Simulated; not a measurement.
# A two-dimensional sheet of ZrSeS: a line through an energy map, part 2 of 2

Aim: follow the energy of a two-dimensional sheet of ZrSeS (3 atoms in the cell) along one coordinate, lattice constant a of the sheet (both vectors scaled alike), with the other held at thickness: height of S3 above Se1, all heights scaled alike = 2.837 Å.

DFT PBE+D3(BJ), scalar-relativistic, plane waves, PAW. The steps go on from the part before.

### Step 6. Grid point (3.799 Å, 2.837 Å)

The input, input.yaml:

```yaml
crystal:
  lattice:
    - [3.799, 0.0, 0.0]
    - [-1.8995, 3.290030509, 0.0]
    - [0.0, 0.0, 32.1059203478]
  atoms:
    - { symbol: Se, position: [0.3333333333, 0.6666666667, 0.4557770207] }
    - { symbol: Zr, position: [0.6666666667, 0.3333333333, 0.5035484681] }
    - { symbol: S, position: [0.0, 0.0, 0.5441407857] }
  periodic: [true, true, false]
basis:
  ecutwfc: 420
kpoints:
  mp_grid: { grid: [12, 12, 1] }
hamiltonian:
  xc: pbe
  dispersion: d3bj
scf:
  occupations: { method: gaussian, width: 0.02 }
output:
  forces: true
  stress: true
  eigenvalues: true
```

On the command line:

```sh
dft run input.yaml --threads 1 --pin off --max-ram 3072MiB --backend cpu --events-out ev --progress --plain --runs-dir out
```

The program printed:

```text
Warning: RAYON_NUM_THREADS=1 ignored (pool sized by the plan → 1); use --threads N
Engine: dft, aarch64-unknown-linux-gnu
Pseudopotentials: kind: paw
Pseudopotential: Se, paw, valence charge 16, recommended cutoff 420 eV (normal), Se.paw
Pseudopotential: Zr, paw, valence charge 12, recommended cutoff 420 eV (normal), Zr.paw
Pseudopotential: S, paw, valence charge 6, recommended cutoff 420 eV (normal), S.paw
Functional definition: PBE
  parameter kappa = 0.804
  parameter beta = 0.06672455060314922
  exchange = pbe_x(kappa = kappa, mu = beta*pi^2/3)
  correlation = pbe_c(beta = beta)
Crystal: 3 atoms, lattice volume = 401.286 Å³
Basis set: ecut = 420 eV, 7835 PW (Γ), exchange–correlation on 54×54×432 points (8 copies of the dense FFT grid, shifted against one another)
Bands: 21, of which v1, the nominal top of the filled ones, is band 17 counted from 1 (16 counted from 0)
Symmetry: 6 space group operations
Space group: P3m1 (ITA 156), of the structure as read, at distance tolerance 7.4e-5 Å
k-points: 19 of 144 (time reversal used)
Non-local potential: Se, projectors of the file, l = 0: 2, l = 1: 2, l = 2: 3, l = 3: 1
Non-local potential: Zr, projectors of the file, l = 0: 3, l = 1: 2, l = 2: 2, l = 3: 2
Non-local potential: S, projectors of the file, l = 0: 2, l = 1: 2, l = 2: 2
PAW form: soft (Blöchl's): semilocal exchange-correlation on the pseudo side does not see the compensation charge
PAW one-centre angular grid: Se, 590 points (default); XC on 64 Gauss nodes
PAW one-centre angular grid: Zr, 590 points (default); XC on 64 Gauss nodes
PAW one-centre angular grid: S, 110 points (default); XC on 64 Gauss nodes
Initial density: superposition of atomic densities (neutral atoms: chi_scale 0, normalization atom), corrected by the library's trained network
Initial wavefunctions: pseudopotential atomic-orbital guess
Functional: x = pbe(κ = 0.804, μ = 0.2195149727645171), c = pbe(β = 0.06672455060314922)
SCF iter   1: F=—  HF=-10560.049032 eV  |F-HF|=—  |Δ(HF+E_count)|=         —  Δρ=9.15e-4  dr2=6.26e-3  ethr=1.77e-3  ⟨swp⟩=13.6  Hψ=3116  notcnv=0
preconditioner: auto → Resta (q_TF=auto, 1.808 Å⁻¹)  ε∞=2.0  [insulator: Δε(μ)=1.110 eV  Ē_g=7.540 eV  σ=0.020 eV  W_gap=1.00  n_scr=18 (ndim 8)  ℏωp=7.4 eV  f_vac=0.794  D(μ)=0.00/eV (n_scr^D=0)  ε∞_Penn≈2.0  vacuum switching on, ρ_ref=4.1e-3 e/Å³]
SCF iter   2: F=—  HF=-10560.049071 eV  |F-HF|=—  |Δ(HF+E_count)|=   3.96e-5  Δρ=5.65e-4  dr2=6.24e-3  ethr=1.84e-5  ⟨swp⟩=4.2  Hψ=1080  notcnv=0
SCF iter   3: F=—  HF=-10560.048584 eV  |F-HF|=—  |Δ(HF+E_count)|=   4.88e-4  Δρ=3.11e-4  dr2=8.08e-4  ethr=1.83e-5  ⟨swp⟩=2.8  Hψ=622  notcnv=0
SCF iter   4: F=—  HF=-10560.048952 eV  |F-HF|=—  |Δ(HF+E_count)|=   3.69e-4  Δρ=1.65e-4  dr2=1.62e-4  ethr=2.38e-6  ⟨swp⟩=3.0  Hψ=688  notcnv=0
SCF iter   5: F=—  HF=-10560.049162 eV  |F-HF|=—  |Δ(HF+E_count)|=   2.09e-4  Δρ=3.93e-5  dr2=8.05e-6  ethr=4.77e-7  ⟨swp⟩=2.9  Hψ=656  notcnv=0
SCF iter   6: F=—  HF=-10560.049221 eV  |F-HF|=—  |Δ(HF+E_count)|=   5.98e-5  Δρ=1.47e-5  dr2=1.08e-6  ethr=2.37e-8  ⟨swp⟩=3.1  Hψ=784  notcnv=0
SCF iter   7: F=-10560.049222 eV  HF=-10560.049222 eV  |F-HF|=1.61e-7  |Δ(HF+E_count)|=   9.34e-7  Δρ=2.35e-6  dr2=2.93e-8  ethr=2.94e-10  ⟨swp⟩=9.3  Hψ=2564  notcnv=0
SCF 1 converged in 7 iterations: F = -10560.049222 eV  dr2 = 2.93e-8
SCF converged after 7 iterations
Free energy (F): -10560.049222 eV
Harris-Foulkes:  -10560.049222 eV  (|F-HF|=1.61e-7)
Internal energy: -10560.049222 eV  (E = F + TS)
E sigma→0 (E₀):  -10560.049222 eV
Fermi energy:    -5.483357 eV
--- Per-component energies (eV) ---
  E_band       = -1005.178958
  E_kinetic    = 558.952129
  E_local      = -59069.487010  (includes V_loc(G=0)·N_el)
  E_nonlocal   = -489.955938
  E_hartree    = 29118.845819
  E_xc         = -364.111183
  E_vxc        = -377.866099  (∫ρ·V_xc dr)
  E_paw        = -5464.433054  (= ΣΔE_a)
  E_vpaw       = 135.487479  (= ΣTr[D̂ρ^β])
  E_aug_tail   = -0.000567  (compensation charges beyond the density's cutoff)
  E_ewald      = 25150.891726
  E_disp       = -0.751145  (pairwise vdW)
  E_smearing   = -0.000000  (= −TS)
  E_closure    = -0.000000  (closes the sum)
  Σ components = -10560.049222   (vs F -10560.049222, Δ=0.00e0)
--- Forces (eV/Å), atoms counted from 1 ---
  atom   1  Se    -0.00000000     0.00000000    -0.71282755
  atom   2  Zr     0.00000000    -0.00000000     0.20190458
  atom   3  S     -0.00000000    -0.00000000     0.51088333
  max |Σ_I F_I| component: 3.96e-5 eV/Å
--- 2D stress c σ (N/m, compression-positive) ---
       -0.587696       0.000000       0.000000
        0.000000      -0.587696       0.000000
        0.000000       0.000000       0.000000
  P = ½ c Tr σ = -0.5877 N/m
--- Band table (eV; the first three rows and the last of 19) ---
  k-point 0: bands = ["-55.1903", "-52.4096", "-52.4096", "-52.3983", "-52.3983", "-52.3913", "-33.2512", "-33.1302", "-33.1302", "-18.7487", "-17.5791", "-9.8061", "-9.0396", "-9.0396", "-6.8489", "-6.0455", "-6.0455", "-4.7055", "-4.7055", "-3.5885", "-1.0232"]
  k-point 1: bands = ["-55.1896", "-52.4095", "-52.4095", "-52.3983", "-52.3983", "-52.3913", "-33.2483", "-33.1436", "-33.1330", "-18.6839", "-17.5910", "-9.7301", "-9.1456", "-8.9974", "-6.7450", "-6.5029", "-6.2734", "-4.5995", "-4.4384", "-3.4695", "-1.3716"]
  k-point 2: bands = ["-55.1876", "-52.4094", "-52.4093", "-52.3983", "-52.3982", "-52.3912", "-33.2405", "-33.1797", "-33.1407", "-18.5035", "-17.6222", "-9.5414", "-9.3234", "-8.8888", "-7.4880", "-6.6614", "-6.4394", "-4.6009", "-3.9573", "-3.2395", "-1.8598"]
  k-point 18: bands = ["-55.1778", "-52.4091", "-52.4082", "-52.3984", "-52.3977", "-52.3909", "-33.2672", "-33.2601", "-33.2023", "-17.7096", "-17.5751", "-9.5346", "-9.3488", "-9.2929", "-7.9214", "-7.7864", "-7.6877", "-4.1630", "-3.3800", "-3.0230", "-1.3500"]
```

It took 15 s on 1 thread of Arm Neoverse V1, shared host; peak memory 0.54 GiB.

From the log: gap on the mesh 1.12 eV; ionisation potential 6.01 eV (top face), 6.08 eV (bottom face); electron affinity 4.88 eV (top face), 4.96 eV (bottom face).

### Step 7. Variant: mp_grid.grid [18, 18, 1]

input.yaml, as its differences from that of step 6:

```diff
@@ -13,3 +13,3 @@
 kpoints:
-  mp_grid: { grid: [12, 12, 1] }
+  mp_grid: { grid: [18, 18, 1] }
 hamiltonian:
@@ -21,3 +21,3 @@
   forces: true
+  eigenvalues: true
   stress: true
-  eigenvalues: true
```

On the command line:

```sh
dft run input.yaml --threads 1 --pin off --max-ram 3072MiB --backend cpu --events-out ev --progress --plain --runs-dir out
```

The program printed, cut to the lines that bear on the results:

```text
Warning: RAYON_NUM_THREADS=1 ignored (pool sized by the plan → 1); use --threads N
[...]
Pseudopotentials: kind: paw
Pseudopotential: Se, paw, valence charge 16, recommended cutoff 420 eV (normal), Se.paw
Pseudopotential: Zr, paw, valence charge 12, recommended cutoff 420 eV (normal), Zr.paw
Pseudopotential: S, paw, valence charge 6, recommended cutoff 420 eV (normal), S.paw
Functional definition: PBE
[...]
Crystal: 3 atoms, lattice volume = 401.286 Å³
Basis set: ecut = 420 eV, 7835 PW (Γ), exchange–correlation on 54×54×432 points (8 copies of the dense FFT grid, shifted against one another)
Bands: 21, of which v1, the nominal top of the filled ones, is band 17 counted from 1 (16 counted from 0)
Symmetry: 6 space group operations
Space group: P3m1 (ITA 156), of the structure as read, at distance tolerance 7.4e-5 Å
k-points: 37 of 324 (time reversal used)
[...]
SCF iter   1: F=—  HF=-10560.049230 eV  |F-HF|=—  |Δ(HF+E_count)|=         —  Δρ=9.27e-4  dr2=6.48e-3  ethr=1.77e-3  ⟨swp⟩=13.4  Hψ=6003  notcnv=0
[...]
SCF iter   7: F=-10560.049305 eV  HF=-10560.049304 eV  |F-HF|=1.83e-7  |Δ(HF+E_count)|=   9.36e-7  Δρ=2.89e-6  dr2=3.98e-8  ethr=2.94e-10  ⟨swp⟩=9.0  Hψ=5011  notcnv=0
[...]
SCF converged after 7 iterations
Free energy (F): -10560.049305 eV
[...]
E sigma→0 (E₀):  -10560.049305 eV
Fermi energy:    -5.483356 eV
[...]
--- Forces (eV/Å), atoms counted from 1 ---
  atom   1  Se    -0.00000000     0.00000000    -0.71308919
  atom   2  Zr     0.00000000    -0.00000000     0.20213369
  atom   3  S      0.00000000    -0.00000000     0.51091228
[...]
--- 2D stress c σ (N/m, compression-positive) ---
       -0.588638      -0.000000      -0.000000
        0.000000      -0.588638       0.000000
        0.000000       0.000000       0.000000
  P = ½ c Tr σ = -0.5886 N/m
--- Band table (eV; the first three rows and the last of 37) ---
[... band rows left out ...]
[...]
```

Run time: 28 s. Hardware: 1 thread of Arm Neoverse V1, shared host; peak memory 0.64 GiB.

```csv
run,ending,energy change,gap (eV),force (eV/Å),cycles,time
step 6,converged,0,1.12,0.71,7,15 s
variant,converged,0.0 meV/atom,1.12,0.71,7,28 s
```

Changing the k-point mesh leaves the energy as it was (0.0 meV/atom). Cost: 28 s against 15 s.

### Step 8. Grid point (3.898 Å, 2.837 Å)

input.yaml, as its differences from that of step 6:

```diff
@@ -2,4 +2,4 @@
   lattice:
-    - [3.799, 0.0, 0.0]
-    - [-1.8995, 3.290030509, 0.0]
+    - [3.898, 0.0, 0.0]
+    - [-1.949, 3.3757670239, 0.0]
     - [0.0, 0.0, 32.1059203478]
```

On the command line:

```sh
dft run input.yaml --threads 1 --pin off --max-ram 3072MiB --backend cpu --events-out ev --progress --plain --runs-dir out
```

The program printed, cut to the lines that bear on the results:

```text
[...]
SCF converged after 8 iterations
Free energy (F): -10559.963279 eV
[...]
E sigma→0 (E₀):  -10559.963279 eV
Fermi energy:    -5.565470 eV
[...]
--- Forces (eV/Å), atoms counted from 1 ---
  atom   1  Se     0.00000000    -0.00000000    -0.21885916
  atom   2  Zr    -0.00000000     0.00000000     0.20863830
  atom   3  S     -0.00000000     0.00000000     0.01021453
[...]
--- 2D stress c σ (N/m, compression-positive) ---
       -3.459241       0.000000       0.000000
        0.000000      -3.459241       0.000000
        0.000000       0.000000       0.000000
  P = ½ c Tr σ = -3.4592 N/m
--- Band table (eV; the first three rows and the last of 19) ---
  k-point 0: bands = ["-55.4728", "-52.4430", "-52.4430", "-52.4312", "-52.4312", "-52.4243", "-33.4948", "-33.3874", "-33.3874", "-18.5939", "-17.5197", "-9.6202", "-9.0069", "-9.0069", "-6.7910", "-6.1914", "-6.1914", "-4.8181", "-4.8181", "-3.7605", "-1.1969"]
[...]
```

It took 16 s on 1 thread of Arm Neoverse V1, shared host; peak memory 0.55 GiB.

Read from this run: gap on the mesh 1.25 eV; ionisation potential 6.16 eV (top face), 6.22 eV (bottom face); electron affinity 4.91 eV (top face), 4.97 eV (bottom face).

### Step 9. Point (3.997 Å, 2.837 Å)

input.yaml, as its differences from that of step 8:

```diff
@@ -2,4 +2,4 @@
   lattice:
-    - [3.898, 0.0, 0.0]
-    - [-1.949, 3.3757670239, 0.0]
+    - [3.997, 0.0, 0.0]
+    - [-1.9985, 3.4615035389, 0.0]
     - [0.0, 0.0, 32.1059203478]
```

On the command line:

```sh
dft run input.yaml --threads 1 --pin off --max-ram 3072MiB --backend cpu --events-out ev --progress --plain --runs-dir out
```

The program printed, cut to the lines that bear on the results:

```text
Warning: RAYON_NUM_THREADS=1 ignored (pool sized by the plan → 1); use --threads N
[...]
Pseudopotentials: kind: paw
Pseudopotential: Se, paw, valence charge 16, recommended cutoff 420 eV (normal), Se.paw
Pseudopotential: Zr, paw, valence charge 12, recommended cutoff 420 eV (normal), Zr.paw
Pseudopotential: S, paw, valence charge 6, recommended cutoff 420 eV (normal), S.paw
Functional definition: PBE
[...]
Crystal: 3 atoms, lattice volume = 444.206 Å³
Basis set: ecut = 420 eV, 8711 PW (Γ), exchange–correlation on 54×54×432 points (8 copies of the dense FFT grid, shifted against one another)
Bands: 21, of which v1, the nominal top of the filled ones, is band 17 counted from 1 (16 counted from 0)
Symmetry: 6 space group operations
Space group: P3m1 (ITA 156), of the structure as read, at distance tolerance 7.6e-5 Å
k-points: 19 of 144 (time reversal used)
[...]
SCF iter   1: F=—  HF=-10559.767232 eV  |F-HF|=—  |Δ(HF+E_count)|=         —  Δρ=1.14e-3  dr2=1.42e-2  ethr=1.77e-3  ⟨swp⟩=12.8  Hψ=2905  notcnv=0
[...]
SCF iter   8: F=-10559.767431 eV  HF=-10559.767431 eV  |F-HF|=1.61e-8  |Δ(HF+E_count)|=   4.78e-7  Δρ=1.49e-6  dr2=1.42e-8  ethr=2.94e-10  ⟨swp⟩=8.6  Hψ=2118  notcnv=0
[...]
SCF converged after 8 iterations
Free energy (F): -10559.767431 eV
[...]
E sigma→0 (E₀):  -10559.767431 eV
Fermi energy:    -5.638952 eV
[...]
--- Forces (eV/Å), atoms counted from 1 ---
  atom   1  Se     0.00000000     0.00000000     0.19610103
  atom   2  Zr     0.00000000    -0.00000000     0.20573951
  atom   3  S     -0.00000000    -0.00000000    -0.40187638
[...]
--- 2D stress c σ (N/m, compression-positive) ---
       -5.708784       0.000000       0.000000
        0.000000      -5.708784       0.000000
        0.000000       0.000000       0.000000
  P = ½ c Tr σ = -5.7088 N/m
--- Band table (eV; the first three rows and the last of 19) ---
[... band rows left out ...]
[...]
```

Wall time 16 s (1 thread of Arm Neoverse V1, shared host); peak memory 0.56 GiB.

From the log: gap on the mesh 1.34 eV; ionisation potential 6.28 eV (top face), 6.34 eV (bottom face); electron affinity 4.94 eV (top face), 5.00 eV (bottom face).

### Step 10. The line in numbers

What follows sums up all 2 parts.

```
lattice constant a of the sheet (both vectors scaled alike) (Å)  step  energy (meV/atom)  slope (meV/atom per Å)  band gap on the k-mesh (eV)
                                                          3.405     3                413                   −2463                         0.14
                                                          3.503     4                212                   −1662                         0.47
                                                          3.602     –                 82                    −977                         0.74
                                                          3.701     5                 15                    −400                         0.96
                                                          3.799     6                  0                      80                         1.12
                                                          3.898     8                 29                     486                         1.25
                                                          3.997     9                 94                     822                         1.34
```

Energies count from the lowest point of the line. Rows without a step come from runs not printed here or follow by symmetry. Slopes come from the forces (and the stress, where the cell changes), not from differences of energies.

```csv
run,outcome
"step 7, run with mp_grid.grid [18, 18, 1] (against step 6)",0.0 meV/atom
```

Along the line the energy is lowest at 3.799 Å. Energies and slopes round the minimum, fitted together, put the minimum at 3.7813 Å, with a curvature of about 4600 meV/atom per Å². The highest point computed, at 3.405 Å, lies 413 meV/atom above the lowest. This is one cut through a surface in two coordinates; the map's lowest point lies off it. The gap on the mesh closes on part of the grid.

These are semilocal Kohn-Sham gaps, which aren't the measured quantity. Such gaps usually fall short of the measured ones.
